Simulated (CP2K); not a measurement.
# MoRh: band structure with PBEsol

MoRh:

```
Rh Mo
1.0
     2.79543    0.00000    0.00000
    -1.39772    2.42092    0.00000
     0.00000    0.00000    4.43737
Rh Mo
1 1
Direct
  0.33333 0.66667 0.00000
  0.00000 0.00000 0.50000
```

The cell comes from a database or a generator and needn't be the stable form of this composition.

* Program: CP2K 2026.2
* Task: band structure
* Functional: PBEsol
* Potentials or basis: POTENTIAL_UZH Rh GTH-PBE-q17, Mo GTH-PBE-q14; TZVP-MOLOPT-PBE-GTH basis
* Density cutoff: 6123 eV
* k mesh: 11 × 11 × 6
* Occupations: fermi-dirac, width 0.05 eV
* Spin: no spin polarisation
* SCF solver: diagonalisation with k points
* Quickstep method: GPW
* EPS_DEFAULT: 1.0E-10
* EPS_SCF: 1.0E-6
* MAX_SCF: 100
* SCF_GUESS: ATOMIC
* k points reduced by the point group: yes
* Mesh centred on Gamma: yes
* CHOLESKY: OFF
* EPS_EIGVAL: 1.0E-7
* MIXING METHOD: BROYDEN_MIXING
* MIXING ALPHA: 0.4
* NBUFFER: 8
* NGRIDS: 4
* Basis sets: Rh TZVP-MOLOPT-PBE-GTH-q17, Mo TZVP-MOLOPT-PBE-GTH-q14
* Potentials: Rh GTH-PBE-q17 of POTENTIAL_UZH, Mo GTH-PBE-q14 of POTENTIAL_UZH
* ADDED_MOS: [16]
* Points a segment of the path (NPOINTS): 6
* Bands added on the path: 4
* REL_CUTOFF (Ry): 60 Ry
* MIXING BETA (1/bohr): 1.5 1/bohr
* CUTOFF of the grids: 450 Ry

* Pressure: -10.3 GPa
* Band gap on the k mesh: none (metal or under the smearing width)
* Mulliken charges: Rh +0.06; Mo -0.06 e

Stress tensor (GPa, compression positive):
```
-10.79   0.00   0.00
  0.00 -10.79   0.00
  0.00   0.00  -9.34
```

Levels at the corners of the path, in eV from the Fermi level:
| point | band 12 | band 13 | band 14 | band 15 | band 16 | band 17 | band 18 | band 19 |
| --- | --- | --- | --- | --- | --- | --- | --- | --- |
| Γ | -2.54 | -1.86 | -1.41 | -1.41 | -0.55 | -0.55 | 1.30 | 2.49 |
| M | -2.64 | -1.65 | -1.53 | -0.84 | 0.44 | 2.79 | 3.90 | 4.23 |
| K | -3.31 | -2.92 | -1.66 | -0.30 | 1.16 | 1.90 | 1.96 | 6.77 |
| Γ | -2.54 | -1.86 | -1.41 | -1.41 | -0.55 | -0.55 | 1.30 | 2.49 |
| A | -2.72 | -2.72 | -1.94 | -1.94 | -1.62 | 0.52 | 0.52 | 2.40 |
| L | -3.57 | -1.66 | 0.05 | 0.29 | 0.99 | 1.59 | 2.94 | 4.15 |
| H | -3.62 | -2.82 | -1.39 | -0.65 | -0.27 | 1.06 | 2.58 | 7.14 |
| A | -2.72 | -2.72 | -1.94 | -1.94 | -1.62 | 0.52 | 0.52 | 2.40 |
| L | -3.57 | -1.66 | 0.05 | 0.29 | 0.99 | 1.59 | 2.94 | 4.15 |
| M | -2.64 | -1.65 | -1.53 | -0.84 | 0.44 | 2.79 | 3.90 | 4.23 |
| K | -3.31 | -2.92 | -1.66 | -0.30 | 1.16 | 1.90 | 1.96 | 6.77 |
| H | -3.62 | -2.82 | -1.39 | -0.65 | -0.27 | 1.06 | 2.58 | 7.14 |

It took 2.4 min on 1 thread of Arm Neoverse V1, with other jobs on the host, peak memory 0.4 GiB.

Caveat: Mulliken charges move with the basis; the potentials were made for another functional, which shifts forces and pressure; the basis of atomic orbitals isn't converged, which shifts pressures, moduli and gaps.
